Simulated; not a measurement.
# RuN (doublet): SPW92, PBE, r2SCAN, PBE0, B3LYP, wB97M-V, B2PLYP, RPA-PBE over vertical spin and charge gaps, def2-SVP, part 2 of 3

The steps go on from the part before.

### Step 14. PBE0, charge 1, singlet

in.yaml reads:

```yaml
crystal:
  periodic: [false, false, false]
  atoms:
    - {symbol: Ru, position_ang: [0.000000, 0.000000, 0.000000]}
    - {symbol: N, position_ang: [0.000000, 0.000000, 1.540800]}
basis:
  gaussian: {orbitals: def2-SVP}
total_charge: 1
magnetization: {spin_polarized: true, initial_magnetization: 0}
hamiltonian: {xc: {name: PBE0}}
output: {forces: true, orbitals: {seedname: orbitals}}
```

Command:

```
$ dft run in.yaml --threads 1 --pin off --events-out ev --progress --plain --max-ram 2393MiB
```

Log, shortened:

```text
Functional definition: PBE0
  name "PBE0"
  cite "Adamo & Barone, J. Chem. Phys. 110, 6158 (1999) doi:10.1063/1.478522"
  cite "Perdew, Burke & Ernzerhof, Phys. Rev. Lett. 77, 3865 (1996) doi:10.1103/PhysRevLett.77.3865"
  parent pbe
[...]
476 factors; integrals over basis functions are off by at most 9.6e-4 eV
[...]
mean field -4058.01697392 eV, -149.1293731688 hartree, gradient 1.2e-5 eV, S^2 0.000000; 3 other end points of the search recorded, 0 dependent functions left out
[...]
reference -4058.01699994 eV, -149.1293741251 hartree; 11, 11 occupied and 34, 34 virtual orbitals, 476 factors
Total energy: -4058.01699994 eV, -149.1293741251 hartree
Atom 0 at     0.000000     0.000000     0.000000 Å, force     0.000000    -0.000000     1.938030 eV/Å
Atom 1 at     0.000000     0.000000     1.540800 Å, force    -0.000000     0.000000    -1.938030 eV/Å
Dipole moment:    -0.000000    -0.000000    -0.562598 e Å
```

It took 2.2 s on 1 thread of Arm Neoverse V2, shared host.

From the report: ⟨S²⟩ of the determinant 0.000 (pure singlet: 0.00).

From charge 0, doublet: +174.9 kcal/mol.

### Step 15. PBE0, charge 1, triplet

in.yaml, as its differences from that of step 14:

```diff
@@ -8,4 +8,4 @@
 total_charge: 1
-magnetization: {spin_polarized: true, initial_magnetization: 0}
+magnetization: {spin_polarized: true, initial_magnetization: 2}
 hamiltonian: {xc: {name: PBE0}}
-output: {forces: true, orbitals: {seedname: orbitals}}
+output: {orbitals: {seedname: orbitals}}
```

Same command.

Log, shortened:

```text
Functional definition: PBE0
  name "PBE0"
  cite "Adamo & Barone, J. Chem. Phys. 110, 6158 (1999) doi:10.1063/1.478522"
  cite "Perdew, Burke & Ernzerhof, Phys. Rev. Lett. 77, 3865 (1996) doi:10.1103/PhysRevLett.77.3865"
  parent pbe
[...]
476 factors; integrals over basis functions are off by at most 9.6e-4 eV
[...]
mean field -4057.03562936 eV, -149.0933094215 hartree, gradient 1.9e-6 eV, S^2 2.036120; 2 other end points of the search recorded, 0 dependent functions left out
reference -4057.03566136 eV, -149.0933105973 hartree; 12, 10 occupied and 33, 35 virtual orbitals, 476 factors
Total energy: -4057.03566136 eV, -149.0933105973 hartree
```

It took 4.2 s on 1 thread of Arm Neoverse V2, shared host.

From the report: ⟨S²⟩ of the determinant 2.036 (pure triplet: 2.00).

From charge 0, doublet: +197.5 kcal/mol.

### Step 16. B3LYP, charge 0, doublet

in.yaml reads:

```yaml
crystal:
  periodic: [false, false, false]
  atoms:
    - {symbol: Ru, position_ang: [0.000000, 0.000000, 0.000000]}
    - {symbol: N, position_ang: [0.000000, 0.000000, 1.540800]}
basis:
  gaussian: {orbitals: def2-SVP}
magnetization: {spin_polarized: true, initial_magnetization: 1}
hamiltonian: {xc: {name: B3LYP}}
```

The command is unchanged.

Log, shortened:

```text
Functional definition: B3LYP
  name "B3LYP"
  cite "Stephens, Devlin, Chabalowski & Frisch, J. Phys. Chem. 98, 11623 (1994) doi:10.1021/j100096a001"
  cite "Becke, Phys. Rev. A 38, 3098 (1988) doi:10.1103/PhysRevA.38.3098"
  cite "Lee, Yang & Parr, Phys. Rev. B 37, 785 (1988) doi:10.1103/PhysRevB.37.785"
  cite "Vosko, Wilk & Nusair, Can. J. Phys. 58, 1200 (1980) doi:10.1139/p80-159"
[...]
476 factors; integrals over basis functions are off by at most 9.6e-4 eV
[...]
mean field -4068.70930627 eV, -149.5223091354 hartree, gradient 9.5e-6 eV, S^2 0.751461; 3 other end points of the search recorded, 0 dependent functions left out
reference -4068.70948856 eV, -149.5223158341 hartree; 12, 11 occupied and 33, 34 virtual orbitals, 476 factors
Total energy: -4068.70948856 eV, -149.5223158341 hartree
```

Run time: 2.3 s. Hardware: 1 thread of Arm Neoverse V2, shared host.

From the report: ⟨S²⟩ of the determinant 0.751 (pure doublet: 0.75).

### Step 17. B3LYP, charge 0, quartet

in.yaml, as its differences from that of step 16:

```diff
@@ -7,3 +7,3 @@
   gaussian: {orbitals: def2-SVP}
-magnetization: {spin_polarized: true, initial_magnetization: 1}
+magnetization: {spin_polarized: true, initial_magnetization: 3}
 hamiltonian: {xc: {name: B3LYP}}
```

The command is unchanged.

Log, shortened:

```text
Functional definition: B3LYP
  name "B3LYP"
  cite "Stephens, Devlin, Chabalowski & Frisch, J. Phys. Chem. 98, 11623 (1994) doi:10.1021/j100096a001"
  cite "Becke, Phys. Rev. A 38, 3098 (1988) doi:10.1103/PhysRevA.38.3098"
  cite "Lee, Yang & Parr, Phys. Rev. B 37, 785 (1988) doi:10.1103/PhysRevB.37.785"
  cite "Vosko, Wilk & Nusair, Can. J. Phys. 58, 1200 (1980) doi:10.1139/p80-159"
[...]
476 factors; integrals over basis functions are off by at most 9.6e-4 eV
[...]
mean field -4067.82516238 eV, -149.4898174464 hartree, gradient 4.3e-6 eV, S^2 3.759190; 3 other end points of the search recorded, 0 dependent functions left out
reference -4067.82533985 eV, -149.4898239686 hartree; 13, 10 occupied and 32, 35 virtual orbitals, 476 factors
Total energy: -4067.82533985 eV, -149.4898239686 hartree
```

Run time: 3 s. Hardware: 1 thread of Arm Neoverse V2, shared host.

From the report: ⟨S²⟩ of the determinant 3.759 (pure quartet: 3.75).

From charge 0, doublet: +20.4 kcal/mol.

### Step 18. B3LYP, charge 1, singlet

in.yaml, as its differences from that of step 17:

```diff
@@ -7,3 +7,4 @@
   gaussian: {orbitals: def2-SVP}
-magnetization: {spin_polarized: true, initial_magnetization: 3}
+total_charge: 1
+magnetization: {spin_polarized: true, initial_magnetization: 0}
 hamiltonian: {xc: {name: B3LYP}}
```

Same command.

Log, shortened:

```text
Functional definition: B3LYP
  name "B3LYP"
  cite "Stephens, Devlin, Chabalowski & Frisch, J. Phys. Chem. 98, 11623 (1994) doi:10.1021/j100096a001"
  cite "Becke, Phys. Rev. A 38, 3098 (1988) doi:10.1103/PhysRevA.38.3098"
  cite "Lee, Yang & Parr, Phys. Rev. B 37, 785 (1988) doi:10.1103/PhysRevB.37.785"
  cite "Vosko, Wilk & Nusair, Can. J. Phys. 58, 1200 (1980) doi:10.1139/p80-159"
[...]
476 factors; integrals over basis functions are off by at most 9.6e-4 eV
[...]
mean field -4061.00044586 eV, -149.2390137404 hartree, gradient 1.5e-5 eV, S^2 0.000000; 3 other end points of the search recorded, 0 dependent functions left out
reference -4061.00063342 eV, -149.2390206330 hartree; 11, 11 occupied and 34, 34 virtual orbitals, 476 factors
Total energy: -4061.00063342 eV, -149.2390206330 hartree
```

Wall time 1.9 s (1 thread of Arm Neoverse V2, shared host).

From the report: ⟨S²⟩ of the determinant 0.000 (pure singlet: 0.00).

From charge 0, doublet: +177.8 kcal/mol.

### Step 19. B3LYP, charge 1, triplet

in.yaml, as its differences from that of step 18:

```diff
@@ -8,3 +8,3 @@
 total_charge: 1
-magnetization: {spin_polarized: true, initial_magnetization: 0}
+magnetization: {spin_polarized: true, initial_magnetization: 2}
 hamiltonian: {xc: {name: B3LYP}}
```

The command is unchanged.

Log, shortened:

```text
Functional definition: B3LYP
  name "B3LYP"
  cite "Stephens, Devlin, Chabalowski & Frisch, J. Phys. Chem. 98, 11623 (1994) doi:10.1021/j100096a001"
  cite "Becke, Phys. Rev. A 38, 3098 (1988) doi:10.1103/PhysRevA.38.3098"
  cite "Lee, Yang & Parr, Phys. Rev. B 37, 785 (1988) doi:10.1103/PhysRevB.37.785"
  cite "Vosko, Wilk & Nusair, Can. J. Phys. 58, 1200 (1980) doi:10.1139/p80-159"
[...]
476 factors; integrals over basis functions are off by at most 9.6e-4 eV
[...]
mean field -4059.97163098 eV, -149.2012054911 hartree, gradient 1.7e-5 eV, S^2 2.022640; 2 other end points of the search recorded, 0 dependent functions left out
reference -4059.97182205 eV, -149.2012125127 hartree; 12, 10 occupied and 33, 35 virtual orbitals, 476 factors
Total energy: -4059.97182205 eV, -149.2012125127 hartree
```

It took 4.7 s on 1 thread of Arm Neoverse V2, shared host.

From the report: ⟨S²⟩ of the determinant 2.023 (pure triplet: 2.00).

From charge 0, doublet: +201.5 kcal/mol.

### Step 20. wB97M-V, charge 0, doublet

in.yaml reads:

```yaml
crystal:
  periodic: [false, false, false]
  atoms:
    - {symbol: Ru, position_ang: [0.000000, 0.000000, 0.000000]}
    - {symbol: N, position_ang: [0.000000, 0.000000, 1.540800]}
basis:
  gaussian: {orbitals: def2-SVP}
magnetization: {spin_polarized: true, initial_magnetization: 1}
hamiltonian: {xc: {name: wB97M-V}}
output: {forces: true, orbitals: {seedname: orbitals}}
```

Launched as before.

Log:

```text
Functional definition: wB97M-V
  name "wB97M-V"
  cite "Mardirossian & Head-Gordon, J. Chem. Phys. 144, 214110 (2016) doi:10.1063/1.4952647"
  cite "Becke, J. Chem. Phys. 107, 8554 (1997) doi:10.1063/1.475007"
  cite "Vydrov & Van Voorhis, J. Chem. Phys. 133, 244103 (2010) doi:10.1063/1.3521275"
  # Of w^i u^j: cxij and so on, Table III.
  parameter omega = 0.3/bohr
  parameter cx = 0.15
  parameter cx01 = 1.007
  parameter cx10 = 0.259
  parameter css00 = 0.443
  parameter css04 = -1.437
  parameter css10 = -4.535
  parameter css20 = -3.390
  parameter css43 = 4.278
  parameter cos00 = 1.000
  parameter cos10 = 1.358
  parameter cos20 = 2.924
  parameter cos21 = -8.812
  parameter cos60 = -1.390
  parameter cos61 = 9.142
  parameter b = 6.0
  parameter c = 0.01
  gx(w, u) = 1 - cx + cx01*u + cx10*w
  gss(w, u) = css00 + css04*u^4 + css10*w + css20*w^2 + css43*w^4*u^3
  gos(w, u) = cos00 + cos10*w + (cos20 + cos21*u)*w^2 + (cos60 + cos61*u)*w^6
  exchange = spin_sum(e_x_unif_sr(omega)*gx(b97_w, b97_u_x)) + cx*exact_x_sr(omega) + exact_x_lr(omega)
  correlation = spin_sum(e_c_pw_mod_same_spin*gss(b97_w, b97_u_same))
      + integral(e_c_pw_mod_opposite_spin*gos(b97_w_opposite, b97_u_opposite)) + vv10(b, c)
476 factors; integrals over basis functions are off by at most 9.6e-4 eV
110 factors; integrals over basis functions are off by at most 2.0e-5 eV
mean field evaluation 1: about -4062.9435 eV, gradient 1.8e1 eV
mean field evaluation 2: about -4063.3142 eV, gradient 1.8e1 eV
mean field evaluation 4: about -4064.5510 eV, gradient 1.8e0 eV
mean field evaluation 8: about -4064.6185 eV, gradient 2.7e-1 eV
mean field evaluation 16: about -4064.6233 eV, gradient 5.3e-3 eV
mean field evaluation 32: about -4064.5044 eV, gradient 1.4e0 eV
mean field -4064.62330980 eV, -149.3721515345 hartree, gradient 1.5e-5 eV, S^2 0.750988; 2 other end points of the search recorded, 0 dependent functions left out
the calculation of the forces begins
reference -4064.62335070 eV, -149.3721530377 hartree; 12, 11 occupied and 33, 34 virtual orbitals, 476 factors
Total energy: -4064.62335070 eV, -149.3721530377 hartree
Atom 0 at     0.000000     0.000000     0.000000 Å, force    -0.000000    -0.000000     0.182871 eV/Å
Atom 1 at     0.000000     0.000000     1.540800 Å, force    -0.000000     0.000000    -0.182871 eV/Å
Dipole moment:    -0.000000    -0.000000    -0.428108 e Å
```

Wall time 12 s (1 thread of Arm Neoverse V2, shared host).

From the report: ⟨S²⟩ of the determinant 0.751 (pure doublet: 0.75).

### Step 21. wB97M-V, charge 0, quartet

in.yaml, as its differences from that of step 20:

```diff
@@ -7,3 +7,3 @@
   gaussian: {orbitals: def2-SVP}
-magnetization: {spin_polarized: true, initial_magnetization: 1}
+magnetization: {spin_polarized: true, initial_magnetization: 3}
 hamiltonian: {xc: {name: wB97M-V}}
```

The command is unchanged.

Log:

```text
Functional definition: wB97M-V
  name "wB97M-V"
  cite "Mardirossian & Head-Gordon, J. Chem. Phys. 144, 214110 (2016) doi:10.1063/1.4952647"
  cite "Becke, J. Chem. Phys. 107, 8554 (1997) doi:10.1063/1.475007"
  cite "Vydrov & Van Voorhis, J. Chem. Phys. 133, 244103 (2010) doi:10.1063/1.3521275"
  # Of w^i u^j: cxij and so on, Table III.
  parameter omega = 0.3/bohr
  parameter cx = 0.15
  parameter cx01 = 1.007
  parameter cx10 = 0.259
  parameter css00 = 0.443
  parameter css04 = -1.437
  parameter css10 = -4.535
  parameter css20 = -3.390
  parameter css43 = 4.278
  parameter cos00 = 1.000
  parameter cos10 = 1.358
  parameter cos20 = 2.924
  parameter cos21 = -8.812
  parameter cos60 = -1.390
  parameter cos61 = 9.142
  parameter b = 6.0
  parameter c = 0.01
  gx(w, u) = 1 - cx + cx01*u + cx10*w
  gss(w, u) = css00 + css04*u^4 + css10*w + css20*w^2 + css43*w^4*u^3
  gos(w, u) = cos00 + cos10*w + (cos20 + cos21*u)*w^2 + (cos60 + cos61*u)*w^6
  exchange = spin_sum(e_x_unif_sr(omega)*gx(b97_w, b97_u_x)) + cx*exact_x_sr(omega) + exact_x_lr(omega)
  correlation = spin_sum(e_c_pw_mod_same_spin*gss(b97_w, b97_u_same))
      + integral(e_c_pw_mod_opposite_spin*gos(b97_w_opposite, b97_u_opposite)) + vv10(b, c)
476 factors; integrals over basis functions are off by at most 9.6e-4 eV
110 factors; integrals over basis functions are off by at most 2.0e-5 eV
mean field evaluation 1: about -4061.2127 eV, gradient 2.3e1 eV
mean field evaluation 2: about -4058.5847 eV, gradient 3.7e1 eV
mean field evaluation 4: about -4063.6527 eV, gradient 1.3e0 eV
mean field evaluation 8: about -4063.7597 eV, gradient 1.9e-1 eV
mean field evaluation 16: about -4063.7621 eV, gradient 4.9e-3 eV
mean field evaluation 32: about -4063.7621 eV, gradient 5.6e-6 eV
mean field -4063.76208695 eV, -149.3405021786 hartree, gradient 5.8e-8 eV, S^2 3.759336; 2 other end points of the search recorded, 0 dependent functions left out
the calculation of the forces begins
reference -4063.76212511 eV, -149.3405035811 hartree; 13, 10 occupied and 32, 35 virtual orbitals, 476 factors
Total energy: -4063.76212511 eV, -149.3405035811 hartree
Atom 0 at     0.000000     0.000000     0.000000 Å, force    -0.000000    -0.000000    -4.717086 eV/Å
Atom 1 at     0.000000     0.000000     1.540800 Å, force    -0.000000     0.000000     4.717086 eV/Å
Dipole moment:    -0.000000    -0.000000    -0.476564 e Å
```

Wall time 22 s (1 thread of Arm Neoverse V2, shared host).

From the report: ⟨S²⟩ of the determinant 3.759 (pure quartet: 3.75).

From charge 0, doublet: +19.9 kcal/mol.

### Step 22. wB97M-V, charge 1, singlet

in.yaml, as its differences from that of step 21:

```diff
@@ -7,3 +7,4 @@
   gaussian: {orbitals: def2-SVP}
-magnetization: {spin_polarized: true, initial_magnetization: 3}
+total_charge: 1
+magnetization: {spin_polarized: true, initial_magnetization: 0}
 hamiltonian: {xc: {name: wB97M-V}}
```

Launched as before.

Log, shortened:

```text
Functional definition: wB97M-V
  name "wB97M-V"
  cite "Mardirossian & Head-Gordon, J. Chem. Phys. 144, 214110 (2016) doi:10.1063/1.4952647"
  cite "Becke, J. Chem. Phys. 107, 8554 (1997) doi:10.1063/1.475007"
  cite "Vydrov & Van Voorhis, J. Chem. Phys. 133, 244103 (2010) doi:10.1063/1.3521275"
  # Of w^i u^j: cxij and so on, Table III.
[...]
  gx(w, u) = 1 - cx + cx01*u + cx10*w
[...]
reference -4057.36561001 eV, -149.1054359868 hartree; 11, 11 occupied and 34, 34 virtual orbitals, 476 factors
Total energy: -4057.36561001 eV, -149.1054359868 hartree
Atom 0 at     0.000000     0.000000     0.000000 Å, force     0.000000    -0.000000     2.318512 eV/Å
Atom 1 at     0.000000     0.000000     1.540800 Å, force    -0.000000     0.000000    -2.318512 eV/Å
Dipole moment:    -0.000000    -0.000000    -0.578822 e Å
```

Run time: 11 s. Hardware: 1 thread of Arm Neoverse V2, shared host.

From the report: ⟨S²⟩ of the determinant 0.000 (pure singlet: 0.00).

From charge 0, doublet: +167.4 kcal/mol.

(Continued in part 3 of 3.)
